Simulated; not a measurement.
# Cu3B5Pt: from a guess to a relaxed structure, part 4 of 4

Where does this trial cell of Cu3B5Pt go when cell and atoms are let free?

DFT PBE, scalar-relativistic, plane waves, PAW. Earlier steps stand in the parts before.

**5. A run with other settings**

File input.yaml:

```yaml
crystal:
  lattice:
    - [5.2362769589, 0.0, 0.0]
    - [-2.6181384794, 4.5347488676, 0.0]
    - [0.0, 0.0, 3.580827684]
  atoms:
    - { symbol: Cu, position: [0.5135995315, 0.0, 0.5] }
    - { symbol: Cu, position: [0.4864004685, 0.4864004685, 0.5] }
    - { symbol: Cu, position: [0.0, 0.5135995315, 0.5] }
    - { symbol: B, position: [0.3112464891, 0.0, 0.0] }
    - { symbol: B, position: [0.0, 0.3112464891, 0.0] }
    - { symbol: B, position: [0.6666666667, 0.3333333333, 0.0] }
    - { symbol: B, position: [0.3333333333, 0.6666666667, 0.0] }
    - { symbol: B, position: [0.6887535109, 0.6887535109, 0.0] }
    - { symbol: Pt, position: [0.0, 0.0, 0.5] }
basis:
  ecutwfc: 420
kpoints:
  mp_grid: { grid: [12, 12, 10] }
hamiltonian:
  xc: pbe
scf:
  occupations: { method: gaussian, width: 0.1 }
  convergence: { dr2_threshold: 0.0001 }
  eigensolver: { kind: davidson }
output:
  forces: true
  eigenvalues: true
  stress: true
```

The run is started by

```console
$ dft run input.yaml --threads 1 --pin off --max-ram 2560MiB --backend cpu --events-out ev --progress --plain --runs-dir out
```

Standard output, cut to the lines that bear on the results:

```text
Warning: scf.convergence.dr2_threshold = 1e-4 eV is looser than this run's default, which is 1e-7 eV or tighter. The error in the forces grows as the threshold's square root, so leave the key out unless less accurate forces are enough
Warning: output.stress: scf.convergence.dr2_threshold = 1e-4 eV is looser than the 9e-10 eV advised for a printed stress (1e-10 eV for each atom of the cell: 9). What an SCF threshold leaves in a stress goes as its square root, and in the free energy as the threshold itself, and one [...]
Warning: RAYON_NUM_THREADS=1 ignored (pool sized by the plan → 1); use --threads N
[...]
Pseudopotentials: kind: paw
[...]
Fermi energy:    15.450108 eV
[...]
--- Forces (eV/Å), atoms counted from 1 ---
  atom   1  Cu    -0.00096493     0.00000000    -0.00000000
  atom   2  Cu     0.00048247     0.00083566     0.00000000
  atom   3  Cu     0.00048247    -0.00083566    -0.00000000
  atom   4  B     -0.00010198     0.00000000     0.00000000
  atom   5  B      0.00005099    -0.00008832     0.00000000
  atom   6  B     -0.00000000     0.00000000     0.00000000
  atom   7  B      0.00000000    -0.00000000    -0.00000000
  atom   8  B      0.00005099     0.00008832     0.00000000
[...]
--- Stress (GPa, compression-positive) ---
        0.002357       0.000000       0.000000
        0.000000       0.002357       0.000000
        0.000000       0.000000      -0.008884
  P = ⅓ Tr σ = -0.0014 GPa (-0.014 kbar)
--- Band table (eV; the first three rows and the last of 114) ---
[...]
```

Run time: 2.7 min. Hardware: 1 thread of Arm Neoverse N1, shared host; peak memory 0.51 GiB.

**6. Checking the result**

This run ends as converged, with warnings (force scf threshold loose, stress scf threshold loose). Its log warns: «scf.convergence.dr2_threshold = 1e-4 eV is looser than this run's default, which is 1e-7 eV or tighter. The error in the forces grows as the threshold's square root ...»

The suspect setting: scf.convergence.dr2_threshold is 0.0001. The tolerance lets an unconverged density pass as converged.

The way back: delete scf.convergence.dr2_threshold (the default then holds).

| run | ending | energy change | pressure (GPa) | gap (eV) | force (eV/Å) | cycles | time |
| --- | --- | --- | --- | --- | --- | --- | --- |
| step 4 | converged | 0 | 0.0 | 0.00 | 0.00 | - | 11 min |
| altered | converged | 0.0 meV/atom | 0.0 | 0.00 | 0.00 | 6 | 2.7 min |

Same state: the changed convergence setting and solver leaves the energy within 0.5 meV/atom.

**7. What came out**

The summary covers parts 1 to 4. Changes of volume or cell count from the first structure of part 1.

| quantity | value |
| --- | --- |
| symmetry at the end (tolerance 0.05 Å) | space group P-62m (No. 189) |
| conventional cell | a = 5.236 Å, b = 5.236 Å, c = 3.581 Å, α = 90.00°, β = 90.00°, γ = 120.00° |
| volume | 9.45 Å³/atom |
| energy over the elements | +0.36 eV/atom |
| gap on the mesh | none (metal) |

The space group P-62m (No. 189) is kept, and the volume per atom shrinks by 1.7 % from the first guess. With a positive formation energy it can't be a ground state. No finished test with a distortion of lower symmetry is shown, so the end may be a saddle point. Spin-orbit coupling is left out for Pt.
